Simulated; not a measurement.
# F2H2Se2Sn: reading failed and doubtful runs

Aim: try 3 inputs for F2H2Se2Sn as typed, read how each ends, and find what has to change.

Program: an electronic-structure code, Gaussian basis. Level of theory: the settings change from run to run. These are calculated values, not measurements.

## Step 1: The relaxed structure

An earlier PBE0-D4 in a triple-zeta def2 set relaxation fixed the geometry. Sn takes a core potential in def2 sets; no spin-orbit term is included.

SMILES `[F][Sn]([F])([SeH])[SeH]`, 7 atoms, charge 0, spin multiplicity 1.

Atoms are counted from 1 here; the program's logs count them from 0.

Bond lengths: F1–Sn2 1.906 Å, Sn2–F3 1.909 Å, Sn2–Se4 2.491 Å, Sn2–Se5 2.494 Å, Se4–H6 1.471 Å, Se5–H7 1.471 Å. Angles: F1–Sn2–F3 102.0°, F1–Sn2–Se4 104.3°, F1–Sn2–Se5 112.6°, F3–Sn2–Se4 113.0°, F3–Sn2–Se5 105.2°, Se4–Sn2–Se5 118.7°, Sn2–Se4–H6 89.9°, Sn2–Se5–H7 88.6°.

## Step 2: Try 1

in.yaml reads:

```yaml
crystal:
  periodic: [false, false, false]
  atoms:
    - {symbol: F, position_ang: [0.828752, -5.131219, 0.477701]}
    - {symbol: Sn, position_ang: [0.231480, -0.982163, 0.382225]}
    - {symbol: F, position_ang: [3.609822, 0.430487, 2.436878]}
    - {symbol: Se, position_ang: [-4.431446, -0.219869, 3.156885]}
    - {symbol: Se, position_ang: [0.656213, 1.095176, -4.677618]}
    - {symbol: H, position_ang: [-4.511717, 2.860131, 2.167429]}
    - {symbol: H, position_ang: [3.751755, 1.797853, -4.044039]}
basis:
  gaussian: {orbitals: def2-mTZVPP, point_charges: [{charge: 1.00, position_ang: [5.999, 0.857, -0.175]}]}
magnetization: {spin_polarized: true, initial_magnetization: 2}
hamiltonian: {xc: {name: r2SCANh}}
output: {forces: true}
```

The run is started by

```
> dft run in.yaml --threads 4 --pin off --events-out ev --progress --plain --max-ram 11315MiB
```

The program printed:

```text
Functional definition: r2SCANh
  name "r2SCANh"
  cite "Bursch, Neugebauer, Ehlert & Grimme, J. Chem. Phys. 156, 134105 (2022) doi:10.1063/5.0086040"
  cite "Furness, Kaplan, Ning, Perdew & Sun, J. Phys. Chem. Lett. 11, 8208 (2020) doi:10.1021/acs.jpclett.0c02405"
  cite "Furness, Kaplan, Ning, Perdew & Sun, J. Phys. Chem. Lett. 11, 9248 (2020) doi:10.1021/acs.jpclett.0c03077"
  parent r2scan
  parameter a = 0.1
  parameter k0 = 0.174
  parameter k1 = 0.065
  parameter a1 = 4.9479
  exchange = (1 - a)*r2scan_x(k0 = k0, k1 = k1, a1 = a1) + a*exact_x
  correlation = r2scan_c
1600 factors; integrals over basis functions are off by at most 2.1e-4 eV
mean field evaluation 1: about -141940.0624 eV, gradient 5.9e1 eV
mean field evaluation 2: about -140813.9662 eV, gradient 2.1e2 eV
mean field evaluation 4: about -141641.8120 eV, gradient 1.6e2 eV
mean field evaluation 8: about -141978.2068 eV, gradient 1.3e1 eV
mean field evaluation 16: about -141982.7853 eV, gradient 3.6e-1 eV
mean field evaluation 32: about -141982.8659 eV, gradient 1.6e-4 eV
mean field evaluation 64: about -141968.8115 eV, gradient 5.4e1 eV
mean field evaluation 96: about -141983.1438 eV, gradient 6.1e-6 eV
Error: SIGTERM received: run cancelled behind 123 evaluations of the mean field
```

It took 91 s on 4 threads of Intel Xeon 6975P-C, shared host.

**Diagnosis.** Time ran out. The geometry is stretched to more than twice its size. The shortest distance is 3.24 Å (Se4–H6), against 1.47 Å in the relaxed molecule. It also asks for charge 0 and multiplicity 3, another species or state than the molecule above. To mend it, use the relaxed coordinates, and remove the point charge, and set charge and spin to those of the species named.

## Step 3: Try 2

in.yaml reads:

```yaml
crystal:
  periodic: [true, true, true]
  atoms:
    - {symbol: F, position_ang: [0.376706, -2.332372, 0.217137]}
    - {symbol: Sn, position_ang: [0.105218, -0.446438, 0.173739]}
    - {symbol: F, position_ang: [1.640828, 0.195676, 1.107672]}
    - {symbol: Se, position_ang: [-2.014294, -0.099940, 1.434948]}
    - {symbol: Se, position_ang: [0.298279, 0.497807, -2.126190]}
    - {symbol: H, position_ang: [-2.050780, 1.300060, 0.985195]}
    - {symbol: H, position_ang: [1.705343, 0.817206, -1.838199]}
basis:
  gaussian: {orbitals: def2-mTZVPP}
magnetization: {spin_polarized: true, initial_magnetization: 0}
hamiltonian: {xc: {name: PBE0-DH}}
```

Same command.

The program printed:

```text
Error: YAML parse error: error: line 2 column 3: crystal: missing field `lattice` (a structure is typed as `lattice` and `atoms`, a molecule's as `atoms` in Å alone, or read from a run's directory, `checkpoint`)
 --> <input>:2:3
  |
1 | crystal:
2 |   periodic: [true, true, true]
  |   ^ crystal: missing field `lattice` (a structure is typed as `lattice` and `atoms`, a molecule's as `atoms` in Å alone, or read from a run's directory, `checkpoint`)
3 |   atoms:
4 |     - {symbol: F, position_ang: [0.376706, -2.332372, 0.217137]}
  |
```

It took 0.05 s on 4 threads of Intel Xeon 6975P-C, shared host.

What is wrong: The program refused the input. The molecule is marked periodic without a cell. Fix: set periodic to false, or give a lattice.

## Step 4: Try 3

in.yaml reads:

```yaml
crystal:
  periodic: [false, false, false]
  atoms:
    - {symbol: F, position_ang: [0.376706, -2.332372, 0.217137]}
    - {symbol: Sn, position_ang: [0.105218, -0.446438, 0.173739]}
    - {symbol: F, position_ang: [-1.714294, -0.099940, 1.484948]}
    - {symbol: Se, position_ang: [-2.014294, -0.099940, 1.434948]}
    - {symbol: Se, position_ang: [0.298279, 0.497807, -2.126190]}
    - {symbol: H, position_ang: [-2.050780, 1.300060, 0.985195]}
    - {symbol: H, position_ang: [1.705343, 0.817206, -1.838199]}
basis:
  gaussian: {orbitals: ANO-RCC-VTZP}
hamiltonian: {xc: {name: wB97}}
output: {forces: true}
```

Launched as before.

The program printed, cut to the lines that bear on the results:

```text
Functional definition: wB97
  name "wB97"
  cite "Chai & Head-Gordon, J. Chem. Phys. 128, 084106 (2008) doi:10.1063/1.2834918"
  cite "Becke, J. Chem. Phys. 107, 8554 (1997) doi:10.1063/1.475007"
[...]
  # The coefficients of nought are those of the uniform gas.
[...]
      + integral(e_c_pw_opposite_spin*poly(b97_u_opposite, 1, cos1, cos2, cos3, cos4))
2030 factors; their error is unknown
486 factors; integrals over basis functions are off by at most 6.5e-5 eV
[...]
a density is far from that of the atoms, so the factors are made again for it
1994 factors; integrals over basis functions are off by at most 1.0e-3 eV
510 factors; integrals over basis functions are off by at most 5.4e-5 eV
mean field -303266.60856441 eV, -11144.8423032518 hartree, gradient 4.6e-5 eV, S^2 0.000000; 0 other end points of the search recorded, 0 dependent functions left out
[...]
reference -303266.60854768 eV, -11144.8423026368 hartree; 69, 69 occupied and 173, 173 virtual orbitals, 1994 factors
Total energy: -303266.60854768 eV, -11144.8423026368 hartree
Relativity: scalar
Atom 0 at     0.376706    -2.332372     0.217137 Å, force    -0.241018    -1.147646    -0.198406 eV/Å
Atom 1 at     0.105218    -0.446438     0.173739 Å, force     3.792152     1.250436     0.975635 eV/Å
Atom 2 at    -1.714294    -0.099940     1.484948 Å, force 20362.359707   -10.939097  3383.244779 eV/Å
Atom 3 at    -2.014294    -0.099940     1.434948 Å, force -20363.496246     8.554315 -3382.679875 eV/Å
Atom 4 at     0.298279     0.497807    -2.126190 Å, force    -0.119821    -0.025301    -0.621890 eV/Å
Atom 5 at    -2.050780     1.300060     0.985195 Å, force    -2.055812     2.420898    -0.881910 eV/Å
Atom 6 at     1.705343     0.817206    -1.838199 Å, force    -0.238963    -0.113604     0.161668 eV/Å
Dipole moment:     0.102311     0.181513     0.439267 e Å
```

Wall time 68 s (4 threads of Intel Xeon 6975P-C, shared host); peak memory 1.7 GiB.

Diagnosis: The run converged, but a converged run isn't a right one. One atom was put on top of another. The shortest distance is 0.30 Å (F3–Se4), against 1.47 Å in the relaxed molecule. Its energy is no property of the relaxed molecule. Fix: restore the atom's position.

## Step 5: How the tries ended

| try | level | ended | cause | time |
| --- | --- | --- | --- | --- |
| 1 | r2SCANh/def2-mTZVPP | timeout | the geometry is stretched to more than twice its size | 91 s |
| 2 | PBE0-DH/def2-mTZVPP | refused | the molecule is marked periodic without a cell | 0.05 s |
| 3 | wB97/ANO-RCC-VTZP | converged | one atom was put on top of another | 68 s |

**Reading.** 1 timeout, 1 refused, 1 converged. A refusal costs next to no computing time. The dangerous case is the input that converges on a wrong geometry, charge, spin, basis or grid: often only a look at the input shows it.
